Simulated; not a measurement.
Debugging cell relaxations under several functionals of Tl₃Zn, space group Fm-3m (unnamed code through its Python package).

`POSCAR`
```text
Tl3Zn
1.0
   0.00000000    3.83112600    3.83112600
   3.83112600    0.00000000    3.83112600
   3.83112600    3.83112600    0.00000000
Zn Tl
1 3
Direct
   0.00000000    0.00000000    0.00000000
   0.50000000    0.50000000    0.50000000
   0.25000000    0.25000000    0.25000000
   0.75000000    0.75000000    0.75000000
```

`tl3zn_lattice.py`
```python
# -*- coding: utf-8 -*-
import dft as az
from ase.io import read
import numpy as np

def edges_and_angles(cell):
    cell = np.asarray(cell)
    a, b, c = np.linalg.norm(cell, axis=1)
    cosines = cell[1] @ cell[2] / (b * c), cell[0] @ cell[2] / (a * c), cell[0] @ cell[1] / (a * b)
    return (a, b, c, *np.degrees(np.arccos(cosines)))

atoms = read("POSCAR", format="vasp")
structure = az.Crystal.from_ase(atoms)

setup = (
    structure.calculation()
    .basis(510)
    .kpoints(6, 6, 6)
    .occupations("fermi_dirac", width=0.1)
    .relax(cell=True, max_steps=2, force_tolerance=0.001)
)

levels = [("blyp", "d3bj"), ("lda", "none"), ("pbesol", "d3bj")]
print("level            a       b       c    alpha   beta  gamma  V/atom  steps")
for name, dispersion in levels:
    seen = []
    run = setup.functional(name, dispersion=dispersion).session().plan()
    outcome = run.execute(on_event=lambda e: seen.append(e) if e["event"] == "relax_step" else None)
    cell = outcome.lattice.cell_ang
    label = name if dispersion == "none" else f"{name}+{dispersion}"
    print("{:13s} {:7.4f} {:7.4f} {:7.4f} {:6.2f} {:6.2f} {:6.2f}".format(label, *edges_and_angles(cell)), f"{abs(np.linalg.det(cell)) / len(outcome.lattice.sites):7.3f} {len(seen):5d}")
```

```console
$ python tl3zn_lattice.py
level            a       b       c    alpha   beta  gamma  V/atom  steps
Traceback (most recent call last):
  File "tl3zn_lattice.py", line 28, in <module>
    outcome = run.execute(on_event=lambda e: seen.append(e) if e["event"] == "relax_step" else None)
dft.NonConvergedError: variable-cell relaxation did not converge after 2 steps: max|allowed force component| = 1.62e-17 eV/Å (threshold 1.0e-3), largest principal stress residual = 6.57e-2 GPa on the free part of the cell (threshold 5.0e-2). Raise `relax.max_steps` over both its present limit and 2, loosen the thresholds, or start from a cell closer to the target (`relax.cell.p_target` or `relax.cell.sigma_target`). Where this run's directory can be resumed (`checkpoint.write`), a resume goes on for up to `relax.max_steps` more
The last result that the run could keep is in <dir> where next_state_free_energy_ev on a file's second line is a number, the run has left its state, where lower_state_in_no_save there is true it has gone on to a lower one that no save has, where lower_state_not_kept there is true it has shown a lower one that it does not keep, where withdrawn there is true it has taken that telling back, where relaxation_convergence_pending there is true the relaxation had not been seen to end on it, where checkpoint_pending there is true a resume need not go on from it, and where ended_on there is non_converged, with further_exchange_loops ahead (goes_on_to, as later_telling there has it, where it stands), the run gives no result, that one neither; one whose goes_on_to is unconverged_end is of a structure not shown to be relaxed.
```

What is wrong, and how is it mended?

The fault: too few steps. Mended:

```diff
--- before
+++ after
@@ -19,3 +19,3 @@
     .occupations("fermi_dirac", width=0.1)
-    .relax(cell=True, max_steps=2, force_tolerance=0.001)
+    .relax(cell=True, max_steps=30)
 )
```

With that change:

```console
$ python tl3zn_lattice.py
level            a       b       c    alpha   beta  gamma  V/atom  steps
blyp+d3bj      5.4040  5.4040  5.4040  60.00  60.00  60.00  27.898     4
lda            5.1989  5.1989  5.1989  60.00  60.00  60.00  24.841     5
pbesol+d3bj    5.1774  5.1774  5.1774  60.00  60.00  60.00  24.534     5
```

Forces vanish by symmetry, so the ions can't move, and the end may be a saddle. BLYP and dispersion corrections can be off by several per cent in the lattices of metals, and by several GPa in the pressure at a fixed cell. For a metal this k-point mesh is coarse: on a finer one energies can move by several to tens of meV an atom and pressures by half a GPa or more, differences at one mesh by less. Edges and angles are those of the cell as typed, here a primitive one, not of the conventional cell. Spin-orbit coupling, which matters for elements this heavy, is left out. The structure comes from a database of computed cells and needn't be a stable or known phase. Run time: 41 s on 1 thread of Arm Neoverse V2, on a shared host, peak memory 0.55 GiB.
